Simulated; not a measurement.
# GdNi3 (R-3m): the equilibrium volume, part 3 of 3

At what volume is GdNi3 (R-3m) free of pressure?

DFT PBEsol, scalar-relativistic, plane waves, PAW.

### 4 Relaxing cell and atoms

The input, input.yaml:

```yaml
crystal:
  lattice:
    - [2.4497707218, 1.4143757873, 8.0312076383]
    - [-2.4497707218, 1.4143757873, 8.0312076383]
    - [0.0, -2.8287515697, 8.0312076392]
  atoms:
    - { symbol: Gd, position: [0.0, 0.0, 0.0], spin: 7.64 }
    - { symbol: Gd, position: [0.1390753794, 0.1390753794, 0.1390753794], spin: 7.63 }
    - { symbol: Gd, position: [0.8609246206, 0.8609246206, 0.8609246206], spin: 7.63 }
    - { symbol: Ni, position: [0.5820476765, 0.0815658437, 0.5820476765] }
    - { symbol: Ni, position: [0.5820476765, 0.5820476765, 0.0815658437] }
    - { symbol: Ni, position: [0.0815658437, 0.5820476765, 0.5820476765] }
    - { symbol: Ni, position: [0.4179523235, 0.9184341563, 0.4179523235] }
    - { symbol: Ni, position: [0.9184341563, 0.4179523235, 0.4179523235] }
    - { symbol: Ni, position: [0.4179523235, 0.4179523235, 0.9184341563] }
    - { symbol: Ni, position: [0.3329302961, 0.3329302961, 0.3329302961], spin: -0.15 }
    - { symbol: Ni, position: [0.6670697039, 0.6670697039, 0.6670697039], spin: -0.15 }
    - { symbol: Ni, position: [0.5, 0.5, 0.5] }
basis:
  ecutwfc: 420
kpoints:
  mp_grid: { grid: [9, 9, 9] }
hamiltonian:
  xc: pbesol
scf:
  occupations: { method: gaussian, width: 0.05 }
  lower_state_search: "off"
output:
  forces: true
  stress: true
  eigenvalues: true
  populations: true
  hubbard: { sites: [{ species: Gd, l: f }] }
  write_density: true
  write_potential: true
  elf: true
  volumetric_format: npy
magnetization:
  spin_polarized: true
relax:
  adjacent_minimum: "off"
  f_tol: 0.005
  max_steps: 80
  cell: { stress_tol: 0.05 }
```

The run is started by

```
$ dft run input.yaml --threads 8 --pin off --max-ram 14336MiB --backend cpu --events-out ev --progress --plain --runs-dir out
```

Output:

```text
Warning: RAYON_NUM_THREADS=8 ignored (pool sized by the plan → 8); use --threads N
basis.fft_grid_basis auto: the FFT boxes are laid along the combinations [[1, -1, 0], [0, 1, 0], [0, -1, 1]] of the cell's own vectors, 4.900, 8.515 and 4.900 Å long. The dense box has 36×60×36 points. Along the cell's own vectors, as sized, it would have 60×60×60, 2.78 times as many. Of the 12 symmetry operations that the crystal satisfies within crystal.symmetry.tolerance (time reversal apart; of a slab, those that keep its plane) the dense box along the cell's own vectors carries 12, and the one as laid loses 8 of those. basis.fft_grid_basis: typed keeps the cell's own vectors: state it where this run's energies or levels are differenced outside the engine with another run's, or held beside a run that keeps those vectors. Those combinations have planes normal to reciprocal vector 3, as the cell's own vectors have. Each planar average written beside output.write_density, output.write_potential has a row for each plane of the box: 36. The volumetric files lie along those combinations, not along the cell's own vectors: a cube or XSF file states them, and fields.json those of NumPy files.
Gd: projections on atomic orbitals take those of the free atom [Kr 4d10] 4f7 5s2 5p6 5d1 6s2, of charge +0.00 (hamiltonian.pseudopotentials.projection_atoms); the dataset's partial waves leave at most 2.5e-4 of an orbital's norm unspanned inside its sphere
Engine: dft, aarch64-unknown-linux-gnu
Pseudopotentials: kind: paw
Pseudopotential: Gd, paw, valence charge 18, recommended cutoff 420 eV (normal), Gd.paw
Pseudopotential: Ni, paw, valence charge 18, recommended cutoff 420 eV (normal), Ni.paw
Functional definition: PBEsol
  exchange = pbesol_x
  correlation = pbesol_c
Crystal: 12 atoms, lattice volume = 166.964 Å³
Basis set: ecut = 420 eV, 3273 PW (Γ), FFT grids on a1−a2, a2, −a2+a3, exchange–correlation on 72×120×72 points (8 copies of the dense FFT grid, shifted against one another)
Bands: 144, of which v1, the nominal top of the filled ones, is band 108 counted from 1 (107 counted from 0)
Symmetry: 12 space group operations
Space group: R-3m (ITA 166), of the structure as read, at distance tolerance 5.5e-5 Å
Magnetic group: BNS 166.97 (UNI 1327), of the structure as read, at distance tolerance 5.5e-5 Å
k-points: 85 of 729
Non-local potential: Gd, projectors of the file, l = 0: 3, l = 1: 2, l = 2: 2, l = 3: 3
Non-local potential: Ni, projectors of the file, l = 0: 3, l = 1: 2, l = 2: 3, l = 3: 1
PAW form: soft (Blöchl's): semilocal exchange-correlation on the pseudo side does not see the compensation charge
PAW frozen core: Gd, regenerated for the run's functional, and the local potential with it (the file was generated under x = pbe(κ = 0.804, μ = 0.2195149727645171), c = pbe(β = 0.06672455060314922))
PAW frozen core: Ni, regenerated for the run's functional, and the local potential with it (the file was generated under x = pbe(κ = 0.804, μ = 0.2195149727645171), c = pbe(β = 0.06672455060314922))
PAW one-centre angular grid: Gd, 590 points (default); XC on 64 Gauss nodes
PAW one-centre angular grid: Ni, 590 points (default); XC on 64 Gauss nodes
Initial density: superposition of atomic densities (chi_scale 0.1, normalization cell, long waves kept (reshape's long-wave potential 0.12 eV rms))
Starting moments: Σ|m| = 23.2 μB on 5 of 12 sites
Initial wavefunctions: pseudopotential atomic-orbital guess
Functional: x = pbesol(κ = 0.804, μ = 0.12345679012345678), c = pbesol(β = 0.046)
SCF iter   1: F=—  HF=-79930.729049 eV  |F-HF|=—  |Δ(HF+E_count)|=         —  Δρ=2.37e-1 (↑2.37e-1 ↓2.13e-1)  dr2=3.88e2  dr2_m=2.43e1  M=17.004 μB ∫|m|=19.132 μB  β_m=0.08  ethr=3.10e-3  ⟨swp⟩=5.6  Hψ=74547  notcnv=0  defer=753
Mixer restart at iter 1: flushing history
preconditioner: auto → Kerker (q_TF=auto, 2.848 Å⁻¹)  [metal: Δε(μ)=0.000 eV  Ē_g=7.955 eV  σ=0.050 eV  W_gap=0.00  n_scr=60 (ndim 8)  ℏωp=33.8 eV  f_vac=0.000  D(μ)=48.07/eV (n_scr^D=1074)]
spin=Collinear: Kerker preconditioning applied to the charge; magnetization (m = ρ↑ − ρ↓) channel mixes plain (no charge-response kernel on spin).
SCF iter   2: F=—  HF=-79928.161874 eV  |F-HF|=—  |Δ(HF+E_count)|=    2.57e0  Δρ=2.04e-1 (↑1.49e-1 ↓2.04e-1)  dr2=1.21e1  dr2_m=4.58e1  M=21.706 μB ∫|m|=23.427 μB  β_m=0.20  ethr=3.10e-3  ⟨swp⟩=3.5  Hψ=42031  notcnv=0  defer=3162
Mixer restart at iter 2: flushing history
SCF iter   3: F=—  HF=-79927.239190 eV  |F-HF|=—  |Δ(HF+E_count)|=   9.23e-1  Δρ=1.68e-1 (↑1.20e-1 ↓1.68e-1)  dr2=9.07e0  dr2_m=3.08e1  M=21.458 μB ∫|m|=23.357 μB  β_m=0.36  ethr=3.10e-3  ⟨swp⟩=2.3  Hψ=30477  notcnv=0  defer=3036
Mixer restart at iter 3: flushing history
SCF iter   4: F=—  HF=-79925.799295 eV  |F-HF|=—  |Δ(HF+E_count)|=    1.44e0  Δρ=1.15e-1 (↑7.89e-2 ↓1.15e-1)  dr2=7.28e0  dr2_m=1.40e1  M=21.105 μB ∫|m|=23.193 μB  β_m=0.70  ethr=3.10e-3  ⟨swp⟩=2.7  Hψ=39313  notcnv=0  defer=3028
Mixer restart at iter 4: flushing history
SCF iter   5: F=—  HF=-79924.332787 eV  |F-HF|=—  |Δ(HF+E_count)|=    1.47e0  Δρ=4.62e-2 (↑2.57e-2 ↓4.62e-2)  dr2=4.81e0  dr2_m=1.77e0  M=20.794 μB ∫|m|=22.719 μB  β_m=1.00  ethr=3.10e-3  ⟨swp⟩=2.5  Hψ=42176  notcnv=0  defer=3060
SCF iter   6: F=—  HF=-79927.004910 eV  |F-HF|=—  |Δ(HF+E_count)|=    2.67e0  Δρ=9.27e-3 (↑8.30e-3 ↓9.27e-3)  dr2=1.91e0  dr2_m=1.82e-2  M=20.686 μB ∫|m|=22.349 μB  β_m=0.30  ethr=2.23e-3  ⟨swp⟩=2.3  Hψ=32301  notcnv=0  defer=3126
Mixer restart at iter 6: flushing history
spin-set hold released at iteration 6 (site moments contracting): the magnetisation degrees of freedom join the quasi-Newton model from the next iteration; the mixer history was flushed
SCF iter   7: F=—  HF=-79930.380486 eV  |F-HF|=—  |Δ(HF+E_count)|=    3.38e0  Δρ=9.08e-3 (↑9.08e-3 ↓8.30e-3)  dr2=1.13e0  dr2_m=1.39e-2  M=20.707 μB ∫|m|=22.344 μB  β_m=0.65  ethr=8.83e-4  ⟨swp⟩=2.5  Hψ=34482  notcnv=0  defer=3153
SCF iter   8: F=—  HF=-79934.697923 eV  |F-HF|=—  |Δ(HF+E_count)|=    4.32e0  Δρ=6.44e-2 (↑6.44e-2 ↓4.99e-2)  dr2=1.97e1  dr2_m=1.48e-1  M=20.096 μB ∫|m|=22.751 μB  β_m=0.41  ethr=5.23e-4  ⟨swp⟩=4.3  Hψ=50116  notcnv=0  defer=3162
SCF iter   9: F=—  HF=-79933.476131 eV  |F-HF|=—  |Δ(HF+E_count)|=    1.22e0  Δρ=7.05e-3 (↑7.05e-3 ↓4.65e-3)  dr2=2.53e-1  dr2_m=6.95e-3  M=20.625 μB ∫|m|=22.404 μB  β_m=0.50  ethr=5.23e-4  ⟨swp⟩=3.0  Hψ=52226  notcnv=0  defer=3088
SCF iter  10: F=—  HF=-79933.477726 eV  |F-HF|=—  |Δ(HF+E_count)|=   1.59e-3  Δρ=9.77e-3 (↑9.77e-3 ↓8.48e-3)  dr2=5.34e-1  dr2_m=7.01e-3  M=20.506 μB ∫|m|=22.501 μB  β_m=0.40  ethr=1.17e-4  ⟨swp⟩=2.5  Hψ=32547  notcnv=0  defer=3088
SCF iter  11: F=—  HF=-79933.451165 eV  |F-HF|=—  |Δ(HF+E_count)|=   2.66e-2  Δρ=3.12e-3 (↑3.12e-3 ↓1.58e-3)  dr2=4.86e-2  dr2_m=3.15e-3  M=20.540 μB ∫|m|=22.460 μB  β_m=0.61  ethr=1.17e-4  ⟨swp⟩=2.2  Hψ=28958  notcnv=0  defer=3094
SCF iter  12: F=—  HF=-79933.458058 eV  |F-HF|=—  |Δ(HF+E_count)|=   6.89e-3  Δρ=5.75e-3 (↑5.45e-3 ↓5.75e-3)  dr2=2.03e-1  dr2_m=8.56e-4  M=20.521 μB ∫|m|=22.508 μB  β_m=0.43  ethr=2.25e-5  ⟨swp⟩=2.4  Hψ=45394  notcnv=0  defer=3116  recentre
SCF iter  13: F=—  HF=-79933.447182 eV  |F-HF|=—  |Δ(HF+E_count)|=   1.09e-2  Δρ=2.53e-3 (↑2.53e-3 ↓1.39e-3)  dr2=2.30e-2  dr2_m=1.25e-3  M=20.463 μB ∫|m|=22.525 μB  β_m=0.56  ethr=2.25e-5  ⟨swp⟩=2.2  Hψ=36399  notcnv=0  defer=3131
SCF iter  14: F=—  HF=-79933.445856 eV  |F-HF|=—  |Δ(HF+E_count)|=   1.33e-3  Δρ=8.45e-4 (↑4.40e-4 ↓8.45e-4)  dr2=1.80e-3  dr2_m=1.16e-4  M=20.463 μB ∫|m|=22.557 μB  β_m=0.67  ethr=1.06e-5  ⟨swp⟩=1.6  Hψ=25789  notcnv=0  defer=3128
SCF iter  15: F=—  HF=-79933.445977 eV  |F-HF|=—  |Δ(HF+E_count)|=   1.22e-4  Δρ=5.41e-4 (↑2.07e-4 ↓5.41e-4)  dr2=5.84e-4  dr2_m=8.37e-5  M=20.458 μB ∫|m|=22.575 μB  β_m=0.75  ethr=8.35e-7  ⟨swp⟩=2.0  Hψ=34785  notcnv=0  defer=3128
SCF iter  16: F=—  HF=-79933.446060 eV  |F-HF|=—  |Δ(HF+E_count)|=   8.34e-5  Δρ=3.40e-4 (↑3.40e-4 ↓2.83e-4)  dr2=4.42e-4  dr2_m=4.49e-5  M=20.439 μB ∫|m|=22.598 μB  β_m=0.65  ethr=2.70e-7  ⟨swp⟩=2.3  Hψ=37722  notcnv=0  defer=3128
SCF iter  17: F=—  HF=-79933.445975 eV  |F-HF|=—  |Δ(HF+E_count)|=   8.59e-5  Δρ=2.50e-4 (↑2.50e-4 ↓1.88e-4)  dr2=2.63e-4  dr2_m=1.99e-5  M=20.434 μB ∫|m|=22.614 μB  β_m=0.75  ethr=2.04e-7  ⟨swp⟩=2.0  Hψ=36365  notcnv=0  defer=3128
SCF iter  18: F=—  HF=-79933.446052 eV  |F-HF|=—  |Δ(HF+E_count)|=   7.75e-5  Δρ=5.84e-4 (↑5.84e-4 ↓3.00e-4)  dr2=1.01e-3  dr2_m=3.80e-5  M=20.420 μB ∫|m|=22.631 μB  β_m=0.55  ethr=1.22e-7  ⟨swp⟩=2.0  Hψ=32843  notcnv=0  defer=3128  recentre
SCF iter  19: F=—  HF=-79933.446028 eV  |F-HF|=—  |Δ(HF+E_count)|=   2.44e-5  Δρ=3.80e-4 (↑3.80e-4 ↓3.21e-4)  dr2=8.06e-4  dr2_m=2.47e-6  M=20.427 μB ∫|m|=22.631 μB  β_m=0.39  ethr=1.22e-7  ⟨swp⟩=2.0  Hψ=36255  notcnv=0  defer=3128
SCF iter  20: F=—  HF=-79933.445996 eV  |F-HF|=—  |Δ(HF+E_count)|=   3.15e-5  Δρ=2.08e-4 (↑2.08e-4 ↓1.76e-4)  dr2=1.84e-4  dr2_m=2.03e-6  M=20.423 μB ∫|m|=22.635 μB  β_m=0.30  ethr=1.22e-7  ⟨swp⟩=2.0  Hψ=28630  notcnv=0  defer=3128
SCF iter  21: F=—  HF=-79933.445988 eV  |F-HF|=—  |Δ(HF+E_count)|=   8.26e-6  Δρ=3.40e-5 (↑2.90e-5 ↓3.40e-5)  dr2=3.69e-6  dr2_m=5.54e-7  M=20.421 μB ∫|m|=22.638 μB  β_m=0.65  ethr=8.52e-8  ⟨swp⟩=1.3  Hψ=22135  notcnv=0  defer=3128
SCF iter  22: F=—  HF=-79933.445950 eV  |F-HF|=—  |Δ(HF+E_count)|=   3.83e-5  Δρ=1.93e-5 (↑1.17e-5 ↓1.93e-5)  dr2=4.15e-7  dr2_m=2.27e-7  M=20.420 μB ∫|m|=22.638 μB  β_m=0.82  ethr=1.71e-9  ⟨swp⟩=2.3  Hψ=38234  notcnv=0  defer=3128
SCF iter  23: F=—  HF=-79933.445950 eV  |F-HF|=—  |Δ(HF+E_count)|=   4.66e-7  Δρ=3.22e-5 (↑3.22e-5 ↓1.76e-5)  dr2=3.27e-6  dr2_m=1.14e-7  M=20.420 μB ∫|m|=22.638 μB  β_m=0.84  ethr=1.92e-10  ⟨swp⟩=2.0  Hψ=38393  notcnv=0  defer=3128  recentre
SCF iter  24: F=—  HF=-79933.445950 eV  |F-HF|=—  |Δ(HF+E_count)|=   1.20e-7  Δρ=1.23e-5 (↑1.23e-5 ↓1.06e-5)  dr2=6.61e-7  dr2_m=3.03e-8  M=20.420 μB ∫|m|=22.638 μB  β_m=0.64  ethr=1.92e-10  ⟨swp⟩=2.0  Hψ=33427  notcnv=0  defer=3128
SCF iter  25: F=-79933.445950 eV  HF=-79933.445950 eV  |F-HF|=7.92e-8  |Δ(HF+E_count)|=   6.24e-8  Δρ=5.56e-6 (↑5.56e-6 ↓1.90e-6)  dr2=8.37e-8  dr2_m=7.17e-9  M=20.420 μB ∫|m|=22.638 μB  ethr=4.63e-11  ⟨swp⟩=15.0  Hψ=186075  notcnv=0
SCF 1 converged in 25 iterations: F = -79933.445950 eV  dr2 = 8.37e-8
relax step   1: F+E_penalty+E_count = -79933.44594981 eV  Δ(F+E_penalty+E_count) = +0.000e0 eV  max|allowed force component| = 2.724e-2 eV/Å  Δτ_max = 0.0000 Å  P = -0.134 GPa  Ω = 166.964 Å³  (25 SCF iters, dr2 threshold 1.00e-7 eV, accepted)
[... 19 lines left out ...]
relax step   2: F+E_penalty+E_count = -79933.44625260 eV  Δ(F+E_penalty+E_count) = -3.028e-4 eV  max|allowed force component| = 1.443e-2 eV/Å  Δτ_max = 0.0021 Å  P = -0.054 GPa  Ω = 166.892 Å³  energy of the carried Pulay correction = +2.286e-5 eV  (11 SCF iters, dr2 threshold 5.52e-8 eV, accepted)
[... 34 lines left out ...]
relax step   4: F+E_penalty+E_count = -79933.44636059 eV  Δ(F+E_penalty+E_count) = -7.145e-7 eV  max|allowed force component| = 1.435e-3 eV/Å  Δτ_max = 0.0010 Å  P = -0.003 GPa  Ω = 166.847 Å³  energy of the carried Pulay correction = +3.723e-5 eV  (13 SCF iters, dr2 threshold 2.74e-9 eV, accepted)
[... 13 lines left out ...]
relax step   5: F+E_penalty+E_count = -79933.44631956 eV  Δ(F+E_penalty+E_count) = +4.103e-5 eV  max|allowed force component| = 1.423e-3 eV/Å  Δτ_max = 0.0000 Å  P = -0.003 GPa  Ω = 166.847 Å³  stress off target by 6.46e-3 GPa  SCF on the basis re-selected at this cell (its energy is not comparable with the rows above)  (8 SCF iters)
[... 1 line left out ...]
SCF converged after 8 iterations
Magnetization: 20.4100 μB (118.2050 up, 97.7950 down)
Absolute magnetization: 22.6492 μB (∫|ρ↑−ρ↓|, with the PAW one-centre terms)
Spin contamination: 0.8449 ħ² per cell (⟨S²⟩ above its minimum at these occupations)
Per-site moments (μB) at R_I (Å): [(6.949975766298877, 1.1662871026829742), (6.944307133804101, 1.1594401863929593), (6.9443071338041005, 1.1594401863929584), (-0.1269908042074486, 0.9966869968351737), (-0.12699080420744802, 0.9966869968351748), (-0.12699080420744824, 0.9966869968351737), (-0.12699080420744874, 0.9966869968351729), (-0.12699080420744782, 0.9966869968351729), (-0.12699080420744768, 0.9966869968351738), (-0.13471636427805875, 0.9966869968351729), (-0.13471636427805758, 0.9966869968351737), (-0.06414456108389162, 1.0263421477302794)]
Free energy (F): -79933.446320 eV
Harris-Foulkes:  -79933.446320 eV  (|F-HF|=2.91e-11)
Internal energy: -79933.427136 eV  (E = F + TS)
E sigma→0 (E₀):  -79933.436728 eV
Entropy (-TS):   -0.019184 eV (-1.599 meV/atom)
Fermi energy:    17.926632 eV
--- Per-component energies (eV) ---
  E_band       = -2316.169669
  E_kinetic    = 3783.295088
  E_local      = -39231.792288  (includes V_loc(G=0)·N_el)
  E_nonlocal   = 6603.754776
  E_hartree    = 16660.496751
  E_xc         = -1464.572209
  E_vxc        = -1753.625535  (∫ρ·V_xc dr)
  E_paw        = -33399.604871  (= ΣΔE_a)
  E_vpaw       = -5038.799749  (= ΣTr[D̂ρ^β])
  E_aug_tail   = 0.004589  (compensation charges beyond the density's cutoff)
  E_ewald      = -32888.768083
  E_core_change = 3.759112  (= ΣΔE_core)
  E_smearing   = -0.019184  (= −TS)
  E_closure    = 0.000000  (closes the sum)
  Σ components = -79933.446320   (vs F -79933.446320, Δ=0.00e0)
--- Forces (eV/Å), atoms counted from 1 ---
  atom   1  Gd     0.00000000     0.00000000     0.00000000
  atom   2  Gd    -0.00000000     0.00000000     0.00142286
  atom   3  Gd     0.00000000    -0.00000000    -0.00142286
  atom   4  Ni     0.00019934    -0.00011509     0.00022423
  atom   5  Ni    -0.00000000     0.00023018     0.00022423
  atom   6  Ni    -0.00019934    -0.00011509     0.00022423
  atom   7  Ni    -0.00019934     0.00011509    -0.00022423
  atom   8  Ni     0.00019934     0.00011509    -0.00022423
  atom   9  Ni     0.00000000    -0.00023018    -0.00022423
  atom  10  Ni     0.00000000     0.00000000     0.00021522
  atom  11  Ni    -0.00000000    -0.00000000    -0.00021522
  atom  12  Ni     0.00000000    -0.00000000     0.00000000
  max |Σ_I F_I| component: 9.29e-18 eV/Å
--- Stress (GPa, compression-positive) ---
       -0.000678      -0.000000      -0.000000
       -0.000000      -0.000678      -0.000000
       -0.000000      -0.000000      -0.006465
  P = ⅓ Tr σ = -0.0026 GPa (-0.026 kbar)
--- Band table (eV; the first three rows and the last of 170) ---
[... 4 lines left out ...]
--- Relaxed structure (4 steps of the walk, 4 accepted, 1 SCFs on fresh bases) ---
  F+E_penalty+E_count = -79933.44631956 eV   max|allowed force component| = 1.423e-3 eV/Å   (the final SCF, on the basis selected at the relaxed cell)
  cell:  # Å, volume = 166.8467 Å³
    - [2.4485532530828804, 1.4136728814614292, 8.033556765597998]
    - [-2.4485532530828804, 1.4136728814614292, 8.033556765597998]
    - [2.900463666984706e-35, -2.8273457579161736, 8.03355676647903]
  atoms:
    - { symbol: Gd, position: [-3.871966545035884e-21, -7.444820816850029e-21, -3.8617715563077546e-21] }
    - { symbol: Gd, position: [0.13900460184134203, 0.13900460184134203, 0.13900460184134203] }
    - { symbol: Gd, position: [0.8609953981586581, 0.8609953981586581, 0.860995398158658] }
    - { symbol: Ni, position: [0.5818379341130315, 0.08153228208866853, 0.5818379341130316] }
    - { symbol: Ni, position: [0.5818379341130318, 0.5818379341130318, 0.08153228208866858] }
    - { symbol: Ni, position: [0.08153228208866853, 0.5818379341130315, 0.5818379341130316] }
    - { symbol: Ni, position: [0.4181620658869684, 0.9184677179113316, 0.4181620658869684] }
    - { symbol: Ni, position: [0.9184677179113316, 0.4181620658869684, 0.4181620658869684] }
    - { symbol: Ni, position: [0.41816206588696836, 0.41816206588696836, 0.9184677179113314] }
    - { symbol: Ni, position: [0.332927550348817, 0.332927550348817, 0.332927550348817] }
    - { symbol: Ni, position: [0.667072449651183, 0.667072449651183, 0.667072449651183] }
    - { symbol: Ni, position: [0.5, 0.5, 0.5] }
--- Löwdin populations: 12 sites ---
  site symbol       q [e]    m [muB]
     0     Gd     18.2522     7.1664
     1     Gd     18.2998     7.1622
     2     Gd     18.2998     7.1622
     3     Ni     17.7157    -0.1299
     4     Ni     17.7157    -0.1299
     5     Ni     17.7157    -0.1299
     6     Ni     17.7157    -0.1299
     7     Ni     17.7157    -0.1299
     8     Ni     17.7157    -0.1299
     9     Ni     17.7366    -0.1377
    10     Ni     17.7366    -0.1377
    11     Ni     17.6684    -0.0705
  spilling = 0.007928 (of n_electrons = 216.000000)
--- Occupation matrices: 3 shells (Löwdin-built; ε = 2.00e-2, provisional) ---
  Gd0 f_4F: site group D3d (-3m)
  Gd0 f_4F up     Tr n = 6.9917  λ = 0.998 0.999 0.999 0.999 0.999 0.999 0.999  [7× z3 0.14 Eu(0.57)]
  Gd0 f_4F dn     Tr n = 0.1359  λ = 0.012 0.018 0.018 0.018 0.020 0.020 0.031  [7× z3 0.14 Eu(0.57)]
  Gd1 f_4F: site group C3v (3m)
  Gd1 f_4F up     Tr n = 6.9875  λ = 0.998 0.998 0.998 0.998 0.998 0.999 0.999  [7× z3 0.14 E(0.57)]
  Gd1 f_4F dn     Tr n = 0.1510  λ = 0.012 0.021 0.021 0.023 0.023 0.026 0.026  [7× z3 0.14 E(0.57)]
  Gd2 f_4F: site group C3v (3m)
  Gd2 f_4F up     Tr n = 6.9875  λ = 0.998 0.998 0.998 0.998 0.998 0.999 0.999  [7× z3 0.14 E(0.57)]
  Gd2 f_4F dn     Tr n = 0.1510  λ = 0.012 0.021 0.021 0.023 0.023 0.026 0.026  [7× z3 0.14 E(0.57)]
  Tr n, λ and their labels are of the run-group-symmetrised matrices; stabiliser: 12 of 24 elements of G0×{1,Θ} (closed), max defect 4.4e-15 at τ = 4.2e-3
```

Wall time 5.4 min (8 threads of Arm Neoverse V2, shared host); peak memory 3.2 GiB.

How the relaxation went:

```csv
step,energy from step 1 (meV/atom),largest force component (eV/Å),pressure (GPa),volume (Å³/atom)
1,0.0,0.027,-0.13,13.914
2,0.0,0.014,-0.05,13.908
3,0.0,0.007,0.02,13.901
4,0.0,0.001,0.00,13.904
5,0.0,0.001,0.00,13.904
```

Step 1 is the start. Step 5 repeats the geometry before it on a plane-wave basis chosen anew for the final cell, which leaves the energy as it was. The run keeps the 12 symmetry operations that it found, so it can't reach a distortion that breaks them.

Read off: volume 13.904 Å³/atom, pressure 0.00 GPa, no gap, spin moments in the atoms' spheres Gd 6.95, 6.94; Ni -0.13, -0.06 μB.

### 5 Pressure against volume so far

| step | level | mesh | relaxed | volume (Å³/atom) | pressure (GPa) |
| --- | --- | --- | --- | --- | --- |
| 2 | PBEsol | 6×6×6 | nothing | 14.847 | -8.55 |
| 3 | PBEsol | 6×6×6 | all | 13.914 | -0.15 |
| 4 | PBEsol | 9×9×9 | all | 13.904 | 0.00 |

How the cell compares, before and after:

| cell as typed | before | after | change |
| --- | --- | --- | --- |
| a (Å) | 8.701 | 8.517 | -2.1 % |
| b (Å) | 8.701 | 8.517 | -2.1 % |
| c (Å) | 8.701 | 8.517 | -2.1 % |
| α (°) | 33.44 | 33.42 | -0.02° |
| β (°) | 33.44 | 33.42 | -0.02° |
| γ (°) | 33.44 | 33.42 | -0.02° |
| volume (Å³/atom) | 14.847 | 13.904 | -6.3 % |
| shortest distance (Å) | 2.476 | 2.416 | -2.4 % |
| space group | R-3m | R-3m | same |

### 6 What came out

What follows sums up all 3 parts. Changes of volume or cell count from the first structure of part 1.

| quantity | value |
| --- | --- |
| volume | 13.904 Å³/atom |
| pressure | 0.00 GPa |
| conventional cell | a = 4.897 Å, b = 4.897 Å, c = 24.101 Å, α = 90.00°, β = 90.00°, γ = 120.00° |
| gap on the mesh | none (metal) |
| spin moments in spheres | Gd 6.95, 6.94; Ni -0.13, -0.06 μB |

**Reading.** Over the 3 runs shown the cell moved from 14.85 to 13.90 Å³/atom, a change of -6.3 %, where the pressure is zero within 0.01 GPa. No U acts on the 4f shell, so its levels can lie too near the Fermi level. Spin–orbit coupling is left out, though the cell holds Gd; it splits the 4f levels.
